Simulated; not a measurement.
**CH₆O₂Si₂: one molecule under many settings**

Aim: run CH₆O₂Si₂ under a spread of inputs, and see what each costs and gives.

Program: an electronic-structure code, Gaussian basis. Level of theory: the settings change from run to run. These are calculated values, not measurements.

### 1 The geometry

The geometry comes from an earlier relaxation with PBE0-D4 in a triple-zeta def2 set; it is a stationary point, not always the lowest conformer.

SMILES `O[SiH]1OC[SiH2]1`, 11 atoms, charge 0, spin multiplicity 1.

Atoms are counted from 1 here; the program's logs count them from 0.

Bond lengths: O1–Si2 1.641 Å, O1–H6 0.958 Å, Si2–O3 1.666 Å, Si2–Si5 2.320 Å, Si2–H7 1.489 Å, O3–C4 1.447 Å, C4–Si5 1.925 Å, C4–H8 1.094 Å, C4–H9 1.093 Å, Si5–H10 1.488 Å, Si5–H11 1.487 Å. Angles: Si2–O1–H6 117.9°, O1–Si2–O3 114.7°, O1–Si2–Si5 116.1°, O1–Si2–H7 107.7°, O3–Si2–Si5 80.0°, O3–Si2–H7 109.7°, Si5–Si2–H7 125.7°, Si2–O3–C4 107.2°, O3–C4–Si5 100.5°, O3–C4–H8 109.8°, O3–C4–H9 109.2°, Si5–C4–H8 114.3°, Si5–C4–H9 114.6°, H8–C4–H9 108.3°, Si2–Si5–C4 71.8°, Si2–Si5–H10 118.9°, Si2–Si5–H11 122.3°, C4–Si5–H10 113.8° and more.

### 2 wB97M-V/def2-mTZVP

Set apart from the defaults: atoms shaken by 0.08 Å.

Contents of in.yaml:

```yaml
crystal:
  periodic: [false, false, false]
  atoms:
    - {symbol: O, position_ang: [-2.122690, 0.583827, 0.519380]}
    - {symbol: Si, position_ang: [-0.563738, 0.947348, 0.359306]}
    - {symbol: O, position_ang: [0.180909, 0.754686, -1.087537]}
    - {symbol: C, position_ang: [0.658452, -0.444197, -1.057369]}
    - {symbol: Si, position_ang: [0.731746, -1.038800, 0.652858]}
    - {symbol: H, position_ang: [-2.818113, 1.495683, 0.526056]}
    - {symbol: H, position_ang: [-0.082779, 2.232594, 1.102004]}
    - {symbol: H, position_ang: [0.286815, -1.138838, -1.681266]}
    - {symbol: H, position_ang: [1.871266, -0.290747, -1.535670]}
    - {symbol: H, position_ang: [2.094411, -1.031839, 1.345546]}
    - {symbol: H, position_ang: [-0.057503, -2.351418, 0.933646]}
basis:
  gaussian: {orbitals: def2-mTZVP}
hamiltonian: {xc: {name: wB97M-V}}
```

Command:

```sh
$ dft run in.yaml --threads 4 --pin off --events-out ev --progress --plain --max-ram 10444MiB
```

Standard output, cut to the lines that bear on the results:

```text
Functional definition: wB97M-V
  name "wB97M-V"
  cite "Mardirossian & Head-Gordon, J. Chem. Phys. 144, 214110 (2016) doi:10.1063/1.4952647"
  cite "Becke, J. Chem. Phys. 107, 8554 (1997) doi:10.1063/1.475007"
  cite "Vydrov & Van Voorhis, J. Chem. Phys. 133, 244103 (2010) doi:10.1063/1.3521275"
  # Of w^i u^j: cxij and so on, Table III.
[...]
  gx(w, u) = 1 - cx + cx01*u + cx10*w
  gss(w, u) = css00 + css04*u^4 + css10*w + css20*w^2 + css43*w^4*u^3
  gos(w, u) = cos00 + cos10*w + (cos20 + cos21*u)*w^2 + (cos60 + cos61*u)*w^6
[...]
      + integral(e_c_pw_mod_opposite_spin*gos(b97_w_opposite, b97_u_opposite)) + vv10(b, c)
1198 factors; their error is unknown
399 factors; integrals over basis functions are off by at most 1.1e-5 eV
[...]
mean field -20981.94218092 eV, -771.0721530776 hartree, gradient 4.5e-5 eV, S^2 0.000000; 0 other end points of the search recorded, 0 dependent functions left out
reference -20981.94223684 eV, -771.0721551327 hartree; 28, 28 occupied and 101, 101 virtual orbitals, 1198 factors
Total energy: -20981.94223684 eV, -771.0721551327 hartree
```

It took 2.4 s on 4 threads of Intel Xeon 6975P-C, shared host.

### 3 revPBE0/6-31++G**

Set apart from the defaults: multiplicity 3, atoms shaken by 0.08 Å, a point charge of 1.00 e beside it, D4 dispersion.

Contents of in.yaml:

```yaml
crystal:
  periodic: [false, false, false]
  atoms:
    - {symbol: O, position_ang: [-2.097734, 0.857093, 0.698999]}
    - {symbol: Si, position_ang: [-0.590449, 1.066974, 0.344628]}
    - {symbol: O, position_ang: [0.174748, 0.752715, -1.091907]}
    - {symbol: C, position_ang: [0.623458, -0.657759, -1.145831]}
    - {symbol: Si, position_ang: [0.651212, -1.043525, 0.659969]}
    - {symbol: H, position_ang: [-2.802034, 1.510434, 0.537478]}
    - {symbol: H, position_ang: [-0.183554, 2.273009, 0.983282]}
    - {symbol: H, position_ang: [0.334213, -1.248788, -1.935117]}
    - {symbol: H, position_ang: [1.971546, -0.330640, -1.457942]}
    - {symbol: H, position_ang: [2.030565, -1.059070, 1.412992]}
    - {symbol: H, position_ang: [0.003717, -2.231010, 1.001361]}
basis:
  gaussian: {orbitals: "6-31++G**", point_charges: [{charge: 1.00, position_ang: [5.685, -0.954, -0.250]}]}
magnetization: {spin_polarized: true, initial_magnetization: 2}
hamiltonian: {xc: {name: revPBE0}, dispersion: d4}
output: {forces: true}
```

The command is unchanged.

Standard output, cut to the lines that bear on the results:

```text
Functional definition: revPBE0
  name "revPBE0"
  cite "Zhang & Yang, Phys. Rev. Lett. 80, 890 (1998) doi:10.1103/PhysRevLett.80.890"
  cite "Adamo & Barone, J. Chem. Phys. 110, 6158 (1999) doi:10.1063/1.478522"
  cite "Perdew, Burke & Ernzerhof, Phys. Rev. Lett. 77, 3865 (1996) doi:10.1103/PhysRevLett.77.3865"
[...]
1226 factors; integrals over basis functions are off by at most 1.0e-3 eV
[...]
mean field -20973.40179628 eV, -770.7582997308 hartree, gradient 1.4e-5 eV, S^2 2.003084; 5 other end points of the search recorded, 0 dependent functions left out
[...]
reference -20973.40188315 eV, -770.7583029234 hartree; 29, 27 occupied and 110, 112 virtual orbitals, 1226 factors
Total energy: -20974.03324476 eV, -770.7815050345 hartree
Atom 0 at    -2.097734     0.857093     0.698999 Å, force    -2.636717    -0.259609    -0.074886 eV/Å
Atom 1 at    -0.590449     1.066974     0.344628 Å, force     1.617692     0.396712    -1.140376 eV/Å
Atom 2 at     0.174748     0.752715    -1.091907 Å, force    -1.183630     0.193444    -0.044538 eV/Å
Atom 3 at     0.623458    -0.657759    -1.145831 Å, force     4.802787     3.367584     1.296907 eV/Å
Atom 4 at     0.651212    -1.043525     0.659969 Å, force     2.723153    -0.865701    -0.094370 eV/Å
Atom 5 at    -2.802034     1.510434     0.537478 Å, force     0.242349    -0.464969     0.192995 eV/Å
Atom 6 at    -0.183554     2.273009     0.983282 Å, force     0.787347     0.888112     0.376198 eV/Å
Atom 7 at     0.334213    -1.248788    -1.935117 Å, force    -1.298162    -1.089843    -1.935949 eV/Å
Atom 8 at     1.971546    -0.330640    -1.457942 Å, force    -2.207822    -1.608542     1.291844 eV/Å
Atom 9 at     2.030565    -1.059070     1.412992 Å, force    -0.566673     0.619282    -0.636532 eV/Å
Atom 10 at     0.003717    -2.231010     1.001361 Å, force    -1.477853    -1.353667     0.894354 eV/Å
Dipole moment:    -2.969514     0.639806     0.591050 e Å
```

It took 6 s on 4 threads of Intel Xeon 6975P-C, shared host.

Largest force 6.007 eV/Å, dipole 14.86 D, ⟨S²⟩ 2.003.

### 4 SVWN5/cc-pVTZ

Options: atoms shaken by 0.15 Å, a grid of angular degree 47, a point charge of 1.00 e beside it, relativity set to scalar.

Contents of in.yaml:

```yaml
crystal:
  periodic: [false, false, false]
  atoms:
    - {symbol: O, position_ang: [-2.462054, 0.712870, 0.582575]}
    - {symbol: Si, position_ang: [-0.448265, 0.908454, 0.586117]}
    - {symbol: O, position_ang: [0.090580, 0.867106, -1.142467]}
    - {symbol: C, position_ang: [0.733033, -0.700074, -1.258262]}
    - {symbol: Si, position_ang: [0.641318, -0.662753, 0.471900]}
    - {symbol: H, position_ang: [-2.465715, 1.626246, 0.595739]}
    - {symbol: H, position_ang: [-0.405478, 2.161060, 1.111751]}
    - {symbol: H, position_ang: [0.349844, -1.095550, -1.941825]}
    - {symbol: H, position_ang: [2.129243, -0.572803, -1.432653]}
    - {symbol: H, position_ang: [1.973444, -0.856857, 1.367321]}
    - {symbol: H, position_ang: [-0.131091, -2.607966, 0.987105]}
basis:
  gaussian: {orbitals: cc-pVTZ, final_grid: {core_spheres: 20, valence_spheres: 16, degree: 47}, point_charges: [{charge: 1.00, position_ang: [6.866, 0.887, -0.451]}]}
hamiltonian: {xc: {name: SVWN5}, pseudopotentials: {relativity: scalar}}
```

Same command.

Standard output:

```text
Functional definition: SVWN5
  name "SVWN5"
  cite "Dirac, Proc. Camb. Phil. Soc. 26, 376 (1930) doi:10.1017/S0305004100016108"
  cite "Slater, Phys. Rev. 81, 385 (1951) doi:10.1103/PhysRev.81.385"
  cite "Vosko, Wilk & Nusair, Can. J. Phys. 58, 1200 (1980) doi:10.1139/p80-159"
  exchange = slater_x
  correlation = vwn5_c
1408 factors; their error is unknown
mean field evaluation 1: about -20895.7811 eV, gradient 8.5e1 eV
mean field evaluation 2: about -20749.8160 eV, gradient 2.3e2 eV
mean field evaluation 4: about -20907.1770 eV, gradient 3.6e1 eV
mean field evaluation 8: about -20910.1321 eV, gradient 1.5e0 eV
mean field evaluation 16: about -20910.0791 eV, gradient 5.6e-3 eV
mean field -20910.07909917 eV, -768.4312335340 hartree, gradient 2.5e-5 eV, S^2 0.000000; 0 other end points of the search recorded, 0 dependent functions left out
reference -20910.07914002 eV, -768.4312350351 hartree; 28, 28 occupied and 214, 214 virtual orbitals, 1408 factors
Total energy: -20910.07914002 eV, -768.4312350351 hartree
Relativity: scalar
```

Run time: 1.1 s. Hardware: 4 threads of Intel Xeon 6975P-C, shared host.

### 5 SPW92/def2-TZVPD

Contents of in.yaml:

```yaml
crystal:
  periodic: [false, false, false]
  atoms:
    - {symbol: O, position_ang: [-2.173478, 0.750413, 0.548875]}
    - {symbol: Si, position_ang: [-0.542307, 0.910794, 0.466225]}
    - {symbol: O, position_ang: [0.092090, 0.801196, -1.070215]}
    - {symbol: C, position_ang: [0.785400, -0.466095, -1.157352]}
    - {symbol: Si, position_ang: [0.686659, -1.045324, 0.675913]}
    - {symbol: H, position_ang: [-2.702262, 1.549146, 0.576987]}
    - {symbol: H, position_ang: [-0.187343, 2.227814, 1.063134]}
    - {symbol: H, position_ang: [0.269506, -1.122265, -1.864277]}
    - {symbol: H, position_ang: [1.800025, -0.295381, -1.525931]}
    - {symbol: H, position_ang: [1.991928, -1.002134, 1.389490]}
    - {symbol: H, position_ang: [0.044980, -2.365162, 0.917553]}
basis:
  gaussian: {orbitals: def2-TZVPD}
hamiltonian: {xc: {name: SPW92}}
```

Same command.

Standard output:

```text
Functional definition: SPW92
  name "SPW92"
  cite "Dirac, Proc. Camb. Phil. Soc. 26, 376 (1930) doi:10.1017/S0305004100016108"
  cite "Slater, Phys. Rev. 81, 385 (1951) doi:10.1103/PhysRev.81.385"
  cite "Perdew & Wang, Phys. Rev. B 45, 13244 (1992) doi:10.1103/PhysRevB.45.13244"
  exchange = slater_x
  correlation = pw_c
1398 factors; their error is unknown
mean field evaluation 1: about -20871.1205 eV, gradient 8.8e1 eV
mean field evaluation 2: about -20767.0394 eV, gradient 2.3e2 eV
mean field evaluation 4: about -20883.9731 eV, gradient 3.1e1 eV
mean field evaluation 8: about -20885.5710 eV, gradient 2.7e-1 eV
mean field evaluation 16: about -20885.5441 eV, gradient 2.0e-4 eV
mean field -20885.54405844 eV, -767.5295874173 hartree, gradient 3.6e-5 eV, S^2 0.000000; 0 other end points of the search recorded, 0 dependent functions left out
reference -20885.54411855 eV, -767.5295896265 hartree; 28, 28 occupied and 229, 229 virtual orbitals, 1398 factors
Total energy: -20885.54411855 eV, -767.5295896265 hartree
```

It took 0.9 s on 4 threads of Intel Xeon 6975P-C, shared host.

### 6 r2SCAN/aug-pcseg-2

This run has charge -1, multiplicity 2, coordinates scaled by 0.92, D3(BJ) with three-body dispersion.

Contents of in.yaml:

```yaml
crystal:
  periodic: [false, false, false]
  atoms:
    - {symbol: O, position_ang: [-1.999600, 0.690380, 0.504965]}
    - {symbol: Si, position_ang: [-0.498923, 0.837930, 0.428927]}
    - {symbol: O, position_ang: [0.084723, 0.737100, -0.984598]}
    - {symbol: C, position_ang: [0.722568, -0.428807, -1.064764]}
    - {symbol: Si, position_ang: [0.631726, -0.961698, 0.621840]}
    - {symbol: H, position_ang: [-2.486081, 1.425214, 0.530828]}
    - {symbol: H, position_ang: [-0.172355, 2.049589, 0.978083]}
    - {symbol: H, position_ang: [0.247946, -1.032484, -1.715135]}
    - {symbol: H, position_ang: [1.656023, -0.271751, -1.403857]}
    - {symbol: H, position_ang: [1.832574, -0.921963, 1.278331]}
    - {symbol: H, position_ang: [0.041382, -2.175949, 0.844148]}
basis:
  gaussian: {orbitals: aug-pcseg-2}
total_charge: -1
magnetization: {spin_polarized: true, initial_magnetization: 1}
hamiltonian: {xc: {name: r2SCAN}, dispersion: d3bjatm}
output: {forces: true}
```

Launched as before.

Standard output, cut to the lines that bear on the results:

```text
Functional definition: r2SCAN
  name "r2SCAN"
  cite "Furness, Kaplan, Ning, Perdew & Sun, J. Phys. Chem. Lett. 11, 8208 (2020) doi:10.1021/acs.jpclett.0c02405"
  cite "Furness, Kaplan, Ning, Perdew & Sun, J. Phys. Chem. Lett. 11, 9248 (2020) doi:10.1021/acs.jpclett.0c03077"
  parent r2scan
[...]
1628 factors; their error is unknown
[...]
mean field -20981.56222984 eV, -771.0581901330 hartree, gradient 5.3e-6 eV, S^2 0.750144; 10 other end points of the search recorded, 0 dependent functions left out
[...]
reference -20981.56229690 eV, -771.0581925974 hartree; 29, 28 occupied and 347, 348 virtual orbitals, 1628 factors
Total energy: -20981.63496989 eV, -771.0608632803 hartree
Atom 0 at    -1.999600     0.690380     0.504965 Å, force    -2.868984    -4.700431     0.173977 eV/Å
Atom 1 at    -0.498923     0.837930     0.428927 Å, force     1.349217     1.091621     3.533728 eV/Å
Atom 2 at     0.084723     0.737100    -0.984598 Å, force    -0.411551     4.504915    -4.773795 eV/Å
Atom 3 at     0.722568    -0.428807    -1.064764 Å, force     0.961058    -1.702752    -0.257712 eV/Å
Atom 4 at     0.631726    -0.961698     0.621840 Å, force     0.288469    -1.360387     2.003250 eV/Å
Atom 5 at    -2.486081     1.425214     0.530828 Å, force    -3.547388     4.419765     0.213138 eV/Å
Atom 6 at    -0.172355     2.049589     0.978083 Å, force     0.762176     2.471545     1.204817 eV/Å
Atom 7 at     0.247946    -1.032484    -1.715135 Å, force    -1.530759    -2.470619    -2.537360 eV/Å
Atom 8 at     1.656023    -0.271751    -1.403857 Å, force     3.621720     0.237692    -1.398795 eV/Å
Atom 9 at     1.832574    -0.921963     1.278331 Å, force     2.528158     0.014152     1.338297 eV/Å
Atom 10 at     0.041382    -2.175949     0.844148 Å, force    -1.152115    -2.505501     0.500455 eV/Å
Dipole moment:     0.466412    -0.399925    -0.187922 e Å
```

It took 97 s on 4 threads of Intel Xeon 6975P-C, shared host; peak memory 2.4 GiB.

Largest force 6.577 eV/Å, ⟨S²⟩ 0.750.

(Part 1 of 2 ends here.)
